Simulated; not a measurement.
# B5W2(001) (R-3m bulk, slab 11 Å thick): what a tunnelling microscope would see, part 2 of 2

Aim: relax B5W2(001) (R-3m bulk, slab 11 Å thick), then simulate its STM images at several biases.

DFT PBE, scalar-relativistic, plane waves, PAW.

### 3 Densities by energy window

The windows are in eV from the zero of bias; a denser mesh resolves them.

The input, input.yaml:

```yaml
crystal:
  lattice:
    - [3.01099892, 0.0, 0.0]
    - [-1.50549946, 2.60760156, 0.0]
    - [0.0, 0.0, 28.8138387755]
  atoms:
    - { symbol: W, position: [0.0, 0.0, 0.3123499118] }
    - { symbol: B, position: [0.666666667, 0.333333333, 0.3648919413] }
    - { symbol: B, position: [0.333333333, 0.6666666661, 0.3789354312] }
    - { symbol: B, position: [0.0, 0.0, 0.392978921] }
    - { symbol: W, position: [0.666666667, 0.333333333, 0.4455209405] }
    - { symbol: B, position: [0.0, 0.0, 0.5027437148] }
    - { symbol: B, position: [0.333333333, 0.6666666661, 0.504933349] }
    - { symbol: W, position: [0.666666667, 0.333333333, 0.5599734026] }
    - { symbol: B, position: [0.333333333, 0.6666666661, 0.6145107718] }
    - { symbol: B, position: [0.0, 0.0, 0.6582745236] }
    - { symbol: B, position: [0.666666667, 0.333333333, 0.6397219989] }
    - { symbol: W, position: [0.333333333, 0.6666666661, 0.7015110764] }
basis:
  ecutwfc: 420.0
  fft_grid_basis: typed
kpoints:
  mp_grid: { grid: [21, 21, 1] }
hamiltonian:
  xc: pbe
  pseudopotentials: { kind: paw }
scf:
  occupations: { method: gaussian, width: 0.1 }
output:
  forces: true
  eigenvalues: true
  band_densities:
    - { e_range: [-2.0, -1.0] }
    - { e_range: [-1.0, -0.5] }
    - { e_range: [-0.5, -0.25] }
    - { e_range: [-0.25, 0.0] }
    - { e_range: [0.0, 0.25] }
    - { e_range: [0.25, 0.5] }
    - { e_range: [0.5, 1.0] }
    - { e_range: [1.0, 1.5] }
  band_residual_tolerance: 1.0e-05
  write_potential: true
  elf: true
  write_density: true
  volumetric_format: npy
efield:
  axis: 3
  dipole_correction: true
  ramp_width: 0.04
checkpoint:
  read: start.run
  write: ck
  compress: false
  write_wavefunctions: false
  write_every: 100000
```

Launch:

```bash
> dft run input.yaml --threads 1 --pin off --max-ram 2211MiB --backend cpu --events-out ev --progress --plain --runs-dir out
```

Standard output:

```text
Warning: RAYON_NUM_THREADS=1 ignored (pool sized by the plan → 1); use --threads N
Engine: dft, aarch64-unknown-linux-gnu
Pseudopotentials: kind: paw
Pseudopotential: W, paw, valence charge 14, recommended cutoff 420 eV (normal), W.paw
Pseudopotential: B, paw, valence charge 3, recommended cutoff 420 eV (normal), B.paw
Functional definition: PBE
  parameter kappa = 0.804
  parameter beta = 0.06672455060314922
  exchange = pbe_x(kappa = kappa, mu = beta*pi^2/3)
  correlation = pbe_c(beta = beta)
Crystal: 12 atoms, lattice volume = 226.231 Å³
Basis set: ecut = 420 eV, 4285 PW (Γ), exchange–correlation on 48×48×400 points (8 copies of the dense FFT grid, shifted against one another)
Bands: 52, of which v1, the nominal top of the filled ones, is band 40 counted from 1 (39 counted from 0)
Symmetry: 6 space group operations
Space group: P3m1 (ITA 156), of the structure as read, at distance tolerance 6.1e-5 Å
k-points: 48 of 441 (time reversal used)
Non-local potential: W, projectors of the file, l = 0: 3, l = 1: 2, l = 2: 2, l = 3: 1
Non-local potential: B, projectors of the file, l = 0: 2, l = 1: 2, l = 2: 1
PAW form: soft (Blöchl's): semilocal exchange-correlation on the pseudo side does not see the compensation charge
PAW one-centre angular grid: W, 590 points (default); XC on 64 Gauss nodes
PAW one-centre angular grid: B, 110 points (default); XC on 64 Gauss nodes
Initial density: read from a saved state, or passed on in memory by an earlier SCF of this step, an earlier step, the calling program or the single point that the run made first
Stability of the state it starts from, as read at its close in the unpolarized treatment: not read negative (Ritz values of 1 − χ₀K, real part plus size of imaginary part, from 1.3 to 2.6, by its mixing steps under the symmetry group of the SCF that read it)
Initial wavefunctions: pseudopotential atomic-orbital guess
Functional: x = pbe(κ = 0.804, μ = 0.2195149727645171), c = pbe(β = 0.06672455060314922)
iter 1 solved again at ethr=3.03e-6 eV; its pass at ethr=3.10e-3 eV (dr2=2.42e-3 eV) is discarded
SCF iter   1: F=—  HF=-42780.576303 eV  |F-HF|=—  |Δ(HF+E_count)|=         —  Δρ=3.28e-4  dr2=3.71e-3  ethr=3.03e-6  p=0.000 e·Å  D=3.53e-4 V/Å  ΔV_dip=-0.01 eV  dr2_dipole=8.25e-4  V_vac-E_F(+/−)=5.12/5.13 eV  ⟨swp⟩=4.1  Hψ=21361  notcnv=0
efield: sawtooth ramp at fractional position 0.9800 (handed on by an earlier solve), width 0.0400; the density the first Hamiltonian is built on has a dipole p = 0.000 e·Å; the dipole correction subtracts the counter field D = 3.53e-4 V/Å, which shifts the + side's vacuum level by -0.01 eV against the − side's; the planar-averaged density in the ramp window peaks in size at 3.3e-6 e/Å³
eigensolver tolerance schedule calibrated: the retry pair's looser diagonalisation under-reported the residual by θ = 0.35 (0.12/decade); ethr = c·dr2/N_el runs at the constant in force after the calibration composes with the one it found (an armed cap, an earlier calibration), c = 7.5e-2
preconditioner: auto → LDOS  [metal: Δε(μ)=0.019 eV  Ē_g=8.448 eV  σ=0.100 eV  W_gap=0.11  n_scr=20 (ndim 8)  ℏωp=17.1 eV  f_vac=0.470  D(μ)=4.31/eV (n_scr^D=16)  β→1.0]
SCF iter   2: F=—  HF=-42780.576200 eV  |F-HF|=—  |Δ(HF+E_count)|=   1.03e-4  Δρ=8.75e-5  dr2=4.00e-5  ethr=3.03e-6  p=0.001 e·Å  D=4.50e-4 V/Å  ΔV_dip=-0.01 eV  dr2_dipole=4.30e-6  V_vac-E_F(+/−)=5.12/5.14 eV  ⟨swp⟩=1.1  Hψ=2510  notcnv=0
SCF iter   3: F=—  HF=-42780.576109 eV  |F-HF|=—  |Δ(HF+E_count)|=   9.06e-5  Δρ=3.44e-5  dr2=8.39e-6  ethr=3.73e-8  p=0.001 e·Å  D=4.13e-4 V/Å  ΔV_dip=-0.01 eV  dr2_dipole=1.53e-6  V_vac-E_F(+/−)=5.12/5.14 eV  ⟨swp⟩=3.0  Hψ=4556  notcnv=0
SCF iter   4: F=—  HF=-42780.576109 eV  |F-HF|=—  |Δ(HF+E_count)|=   4.55e-7  Δρ=8.27e-6  dr2=7.47e-7  ethr=7.83e-9  p=0.001 e·Å  D=4.35e-4 V/Å  ΔV_dip=-0.01 eV  dr2_dipole=1.18e-7  V_vac-E_F(+/−)=5.12/5.14 eV  ⟨swp⟩=2.6  Hψ=4249  notcnv=0
SCF iter   5: F=-42780.576109 eV  HF=-42780.576109 eV  |F-HF|=2.64e-8  |Δ(HF+E_count)|=   3.44e-8  Δρ=2.37e-6  dr2=4.74e-8  ethr=9.33e-11  p=0.001 e·Å  D=4.35e-4 V/Å  ΔV_dip=-0.01 eV  dr2_dipole=7.78e-9  V_vac-E_F(+/−)=5.12/5.14 eV  ⟨swp⟩=29.1  Hψ=29383  notcnv=0
SCF 1 converged in 5 iterations: F = -42780.576109 eV  dr2 = 4.74e-8
NSCF: frozen V_eff on 11 k-points
efield: sawtooth ramp at fractional position 0.9800 (kept from the solve that this one continues, or follows in the run), width 0.0400; the density the first Hamiltonian is built on has a dipole p = 0.001 e·Å; the dipole correction subtracts the counter field D = 4.35e-4 V/Å, which shifts the + side's vacuum level by -0.01 eV against the − side's; the planar-averaged density in the ramp window peaks in size at 3.2e-6 e/Å³
WARN: The output density's exchange-correlation potential varies sharply where the density is thin. Do not read a vacuum level from v_tot or v_xc, or from such a field of the output density. On a cell that repeats whose density bears no net charge and no dipole along the vacuum's axis use v_es (v_loc + v_h of the components); under efield.dipole_correction with no amplitude use v_es + v_field, which holds any external_charges[].barrier, or the levels of the report's work_function block, which leave it out; under a non-zero efield.amplitude the vacuum is tilted and has no level; on a cell that repeats and bears such a dipole with no correction it is tilted too, and efield.dipole_correction with no amplitude gives each side of its ramp a level where efield: is served; in a cell that repeats whose density bears a net charge (total_charge, or a fill off its count) it is curved and has none; of a slab under crystal.periodic whose density bears no net charge use v_es, which has a level on each side, short of where the two are joined; of another it falls or rises all the way out and has none; of a slab beside external_charges read slab_vacuum_level instead, which it has where they leave it neutral. The grid or the basis barely resolves most such structure, and the values can differ between equally converged runs; as a rule a tighter scf.convergence.dr2_threshold does not remove it. Where the density itself ripples (under the LDA too) a higher basis.ecutwfc lessens it. The files hold the spikes' plane waves up to the density's cutoff. Files: v_tot_of_output_density and the like, and their columns of v_z.tsv (output.write_potential); v_xc_of_output_density and the like, and their columns of v_comp_z.tsv (output.write_potential_components). Measured: with its Gaussian average of σ = 0.25 Å subtracted twice, the exchange-correlation potential is over 0.1 eV at 43 of the grid points where the equally averaged density (valence and model cores) is under 1e-3 e/Å³, and 0.212 eV at the most among them, at an averaged density of 2.3e-8 e/Å³. The input density's (outcome.potential() and, of a run that writes arrays, v_tot and v_xc) is over 0.1 eV, so measured, at 22 points of its own thin density, 0.151 eV at the most. See output.write_potential in the manual, Limitations
SCF converged after 5 iterations
Free energy (F): -42780.576109 eV
Harris-Foulkes:  -42780.576109 eV  (|F-HF|=2.64e-8)
Internal energy: -42780.554585 eV  (E = F + TS)
E sigma→0 (E₀):  -42780.565347 eV
Entropy (-TS):   -0.021524 eV (-1.794 meV/atom)
Fermi energy:    6.784449 eV
Dipole field:    D = 0.000546 V/Å  (p = 0.000683 e·Å, saw-weighted, corrected)
Work function:   Φ+ = 5.1217 eV   Φ− = 5.1374 eV
Levels:          The Fermi level and band energies are counted from a zero that moves with the ramp; work functions are not
--- Per-component energies (eV) ---
  E_band       = -1284.068977
  E_kinetic    = 2219.426236
  E_local      = -102290.850666  (includes V_loc(G=0)·N_el)
  E_nonlocal   = 92.096410
  E_hartree    = 50244.551417
  E_xc         = -1332.146404
  E_vxc        = -1270.163911  (∫ρ·V_xc dr)
  E_paw        = -34880.296892  (= ΣΔE_a)
  E_vpaw       = -523.712857  (= ΣTr[D̂ρ^β])
  E_aug_tail   = -0.000263  (compensation charges beyond the density's cutoff)
  E_efield     = 0.000000  (sawtooth field / dipole correction)
  E_vefield    = -0.006958  (∫n·V_field dr)
  E_ewald      = 43166.665576
  E_smearing   = -0.021524  (= −TS)
  E_closure    = -0.000000  (closes the sum)
  Σ components = -42780.576109   (vs F -42780.576109, Δ=0.00e0)
--- Forces (eV/Å), atoms counted from 1 ---
  atom   1  W      0.00000000    -0.00000000     1.62996014
  atom   2  B     -0.00000000     0.00000000    -1.58182991
  atom   3  B     -0.00000000    -0.00000000    -0.96751551
  atom   4  B      0.00000000    -0.00000000     0.20363905
  atom   5  W      0.00000000     0.00000000     0.73090189
  atom   6  B      0.00000000    -0.00000000    -0.01580592
  atom   7  B      0.00000000     0.00000000    -0.00904663
  atom   8  W      0.00000000     0.00000000     0.05152480
  atom   9  B      0.00000000     0.00000000    -0.02731970
  atom  10  B     -0.00000000    -0.00000000    -0.02309228
  atom  11  B      0.00000000     0.00000000    -0.00376990
  atom  12  W     -0.00000000     0.00000000     0.01234750
  max |Σ_I F_I| component: 6.46e-6 eV/Å
--- Band table (eV; the first three rows and the last of 48) ---
  k-point 0: bands = ["-68.0936", "-67.6939", "-67.5521", "-67.5243", "-32.6902", "-32.2051", "-32.1104", "-32.1104", "-32.0519", "-32.0414", "-31.6999", "-31.6999", "-31.4893", "-31.4893", "-31.4415", "-31.4415", "-10.9110", "-9.4636", "-7.9271", "-4.2067", "-3.1432", "-1.6359", "0.0876", "2.0073", "2.0073", "2.0627", "2.5874", "2.6097", "2.6097", "2.9178", "2.9178", "3.0554", "3.0554", "4.3570", "4.3570", "4.5602", "5.2863", "5.2863", "5.8280", "5.8280", "5.8826", "5.9406", "6.6761", "6.6761", "7.3146", "7.3146", "7.8160", "7.8160", "8.3319", "8.3319", "8.6802", "9.3189"]
  k-point 1: bands = ["-68.0928", "-67.6931", "-67.5514", "-67.5235", "-32.6879", "-32.2029", "-32.1237", "-32.1135", "-32.0501", "-32.0395", "-31.7130", "-31.7029", "-31.5022", "-31.4923", "-31.4536", "-31.4443", "-10.8736", "-9.4241", "-7.8889", "-4.1435", "-3.0997", "-1.5820", "0.1390", "1.5736", "1.6972", "2.0598", "2.3553", "2.4764", "2.5928", "2.6565", "2.7668", "3.3264", "3.4610", "4.2059", "4.4485", "4.6681", "5.2085", "5.3557", "5.5644", "5.8666", "5.9245", "6.1273", "6.6804", "6.6934", "7.2800", "7.3243", "7.8455", "7.9707", "8.3302", "8.4142", "8.7918", "9.3404"]
  k-point 2: bands = ["-68.0905", "-67.6908", "-67.5492", "-67.5212", "-32.6812", "-32.1967", "-32.1621", "-32.1224", "-32.0447", "-32.0339", "-31.7508", "-31.7117", "-31.5395", "-31.5011", "-31.4887", "-31.4526", "-10.7620", "-9.3063", "-7.7760", "-3.9578", "-2.9733", "-1.4264", "0.2648", "0.7214", "1.1002", "1.8356", "1.9682", "2.1661", "2.3239", "2.4478", "2.6173", "3.4355", "4.0011", "4.0357", "4.6529", "4.6597", "4.9834", "5.2346", "5.5610", "6.0000", "6.0177", "6.3224", "6.6914", "6.7635", "7.3154", "7.4346", "7.8861", "8.2274", "8.3150", "8.6726", "8.9788", "9.4376"]
  k-point 47: bands = ["-68.0524", "-67.6532", "-67.5135", "-67.4839", "-32.5715", "-32.5174", "-32.5069", "-32.1017", "-32.0943", "-32.0889", "-31.9565", "-31.9402", "-31.8916", "-31.8735", "-31.8151", "-31.8068", "-5.9860", "-5.9445", "-5.8391", "-4.3307", "-4.2534", "-4.2324", "-3.6541", "-3.6483", "-1.9760", "0.7121", "0.7307", "1.1427", "1.1767", "1.1777", "1.5213", "1.7781", "1.8201", "4.6553", "5.0999", "5.3564", "5.5507", "5.9912", "6.3811", "7.4490", "7.5750", "7.9277", "8.3606", "8.4954", "8.5734", "9.4809", "10.0025", "10.5925", "10.7800", "11.0147", "11.7406", "12.0558"]
--- Band densities, each state counted as filled ---
  window                                       electrons  max residual (eV)  cut levels
  e_range: [-2, -1]                             4.199546             3.4e-9           0
  e_range: [-1, -0.5]                           3.156463             3.5e-9           0
  e_range: [-0.5, -0.25]                        1.750567             3.5e-9           0
  e_range: [-0.25, 0]                           0.988662             5.6e-9           0
  e_range: [0, 0.25]                            1.034014             4.5e-6           0
  e_range: [0.25, 0.5]                          1.170068             3.5e-6           0
  e_range: [0.5, 1]                             2.122449             3.4e-6           0
  e_range: [1, 1.5]                             3.011338             3.2e-6           0
```

Run time: 3.3 min. Hardware: 1 thread of Arm Neoverse N1, shared host; peak memory 0.65 GiB.

This gives work function 5.12 eV (top face), 5.14 eV (bottom face).

band_densities.tsv:

```
# window	n_electrons	max_residual_ev	n_cut_levels
# fermi_ev = 6.784449
# range_zeros_ev = 6.784449
# range_zeros_ev: from where a range's energies are measured, in spin up and in spin down where the run solves two channels
e_range_-2_-1	4.199546	3.405e-9	0
e_range_-1_-0.5	3.156463	3.495e-9	0
e_range_-0.5_-0.25	1.750567	3.483e-9	0
e_range_-0.25_0	0.988662	5.632e-9	0
e_range_0_0.25	1.034014	4.538e-6	0
e_range_0.25_0.5	1.170068	3.477e-6	0
e_range_0.5_1	2.122449	3.392e-6	0
e_range_1_1.5	3.011338	3.241e-6	0
```

### 4 STM images

The STM signal is simulated in the Tersoff–Hamann approximation, with heights counted from the topmost nucleus.

Images at several biases, each described by its contrast.

```json
{"bias": "−0.50 V", "set point (e/Å³)": "1.6 × 10⁻³", "corrugation": "12 pm", "brightest over": "top W atoms"}
{"bias": "−0.25 V", "set point (e/Å³)": "4.2 × 10⁻⁴", "corrugation": "20 pm", "brightest over": "top W atoms"}
{"bias": "+0.25 V", "set point (e/Å³)": "4.9 × 10⁻⁴", "corrugation": "30 pm", "brightest over": "top W atoms"}
{"bias": "+0.50 V", "set point (e/Å³)": "9.7 × 10⁻⁴", "corrugation": "30 pm", "brightest over": "top W atoms"}
{"bias": "+1.00 V", "set point (e/Å³)": "2.0 × 10⁻³", "corrugation": "41 pm", "brightest over": "top W atoms"}
{"bias": "+1.50 V", "set point (e/Å³)": "4.0 × 10⁻³", "corrugation": "46 pm", "brightest over": "top W atoms"}
```

The slab has states at the Fermi level, though not all of them need reach the top face. Its work function (top face) is 5.12 eV.

Constant-current image at a set point of 1.4 × 10⁻⁴ e/Å³, bias −0.25 V (filled states), over one surface cell. Columns run along a, rows up along b; exposed atoms at W (0.33, 0.67), B (0.00, 0.00), B (0.67, 0.33).

Ten even steps from '0' (0.00 pm) to '9' (11.07 pm):
```
0013456666543100
0134577877543100
1346788887643111
2457899987542111
3578999987532112
4678999876432123
5688998865321123
5678887654221224
5677776542211224
4556554322111223
3444433221111223
2333222111111122
1111111122221111
0001112222222111
0001123344332110
0001234555432100
```

The brightest spots lie over the top W atoms; the darkest points are over the B atoms about 1.2 Å below the slab's top atoms. The corrugation is 11 pm at a mean tip height of 3.0 Å.

Constant-current image at a set point of 1.6 × 10⁻⁴ e/Å³, bias +0.25 V (empty states), over one surface cell. Columns run along a, rows up along b; exposed atoms at W (0.33, 0.67), B (0.00, 0.00), B (0.67, 0.33).

Values in pm, 16 rows by 16 columns:
```
 0.44  1.48  3.28  5.47  7.63  9.48 10.82 11.51 11.51 10.82  9.48  7.63  5.47  3.28  1.48  0.44
 1.66  3.28  5.53  7.93 10.13 11.87 12.97 13.35 12.97 11.87 10.13  7.93  5.53  3.28  1.66  1.07
 3.39  5.47  7.93 10.36 12.42 13.91 14.68 14.68 13.91 12.42 10.36  7.93  5.47  3.39  2.19  2.19
 5.30  7.63 10.13 12.42 14.23 15.37 15.76 15.37 14.23 12.42 10.13  7.63  5.30  3.59  2.97  3.59
 7.07  9.48 11.87 13.91 15.37 16.13 16.13 15.37 13.91 11.87  9.48  7.07  5.04  3.87  3.87  5.04
 8.48 10.82 12.97 14.68 15.76 16.13 15.76 14.68 12.97 10.82  8.48  6.32  4.75  4.18  4.75  6.32
 9.38 11.51 13.35 14.68 15.37 15.37 14.68 13.35 11.51  9.38  7.26  5.49  4.48  4.48  5.49  7.26
 9.69 11.51 12.97 13.91 14.23 13.91 12.97 11.51  9.69  7.75  5.98  4.71  4.25  4.71  5.98  7.75
 9.38 10.82 11.87 12.42 12.42 11.87 10.82  9.38  7.75  6.15  4.83  4.10  4.10  4.83  6.15  7.75
 8.48  9.48 10.13 10.36 10.13  9.48  8.48  7.26  5.98  4.83  4.04  3.76  4.04  4.83  5.98  7.26
 7.07  7.63  7.93  7.93  7.63  7.07  6.32  5.49  4.71  4.10  3.76  3.76  4.10  4.71  5.49  6.32
 5.30  5.47  5.53  5.47  5.30  5.04  4.75  4.48  4.25  4.10  4.04  4.10  4.25  4.48  4.75  5.04
 3.39  3.28  3.28  3.39  3.59  3.87  4.18  4.48  4.71  4.83  4.83  4.71  4.48  4.18  3.87  3.59
 1.66  1.48  1.66  2.19  2.97  3.87  4.75  5.49  5.98  6.15  5.98  5.49  4.75  3.87  2.97  2.19
 0.44  0.44  1.07  2.19  3.59  5.04  6.32  7.26  7.75  7.75  7.26  6.32  5.04  3.59  2.19  1.07
 0.00  0.44  1.66  3.39  5.30  7.07  8.48  9.38  9.69  9.38  8.48  7.07  5.30  3.39  1.66  0.44
```

The brightest spots lie over the top W atoms; the darkest points are over the B atoms about 1.2 Å below the slab's top atoms. The corrugation is 16 pm at a mean tip height of 3.0 Å.

### 5 Decay, spin and depth

Decay of the current with height.

Near 4 Å the plane average falls as exp(−2.33 z/Å), a factor of 10 per ångström, which gives an apparent barrier of 5.2 eV (0.952 eV Å² times the slope squared). The vacuum level lies 5.12 eV above zero bias. 

Shares of each window's states by atomic plane (%), top plane first:

```csv
window (eV),states,1 W,2 B2,3 B,4 W,5 B2,6 W,7 B3,8 W
-2 to -1,4.20,25,6,5,11,5,11,7,28
-1 to -0.5,3.16,24,5,4,10,5,13,8,30
-0.5 to -0.25,1.75,22,8,6,14,6,13,8,23
-0.25 to +0,0.99,16,8,6,14,7,12,11,26
+0 to +0.25,1.03,16,7,5,12,7,14,15,23
+0.25 to +0.5,1.17,17,6,5,10,8,15,15,24
+0.5 to +1,2.12,22,8,6,12,8,14,9,22
+1 to +1.5,3.01,25,9,5,10,8,14,9,21
```

### 6 Outcome

The summary covers parts 1 to 2.

| quantity | value |
| --- | --- |
| work function, top face | 5.12 eV |
| gap of the slab on its mesh | none (metal) |
| corrugation at −0.25 V, tip 3.0 Å up | 11 pm |
| corrugation at +0.25 V, tip 3.0 Å up | 16 pm |

**Reading.** At −0.25 V the brightest spots lie over the top W atoms; the darkest points are over the B atoms about 1.2 Å below the slab's top atoms. At +0.25 V the brightest spots lie over the top W atoms; the darkest points are over the B atoms about 1.2 Å below the slab's top atoms. The model has an s-wave tip and no tip-sample forces.
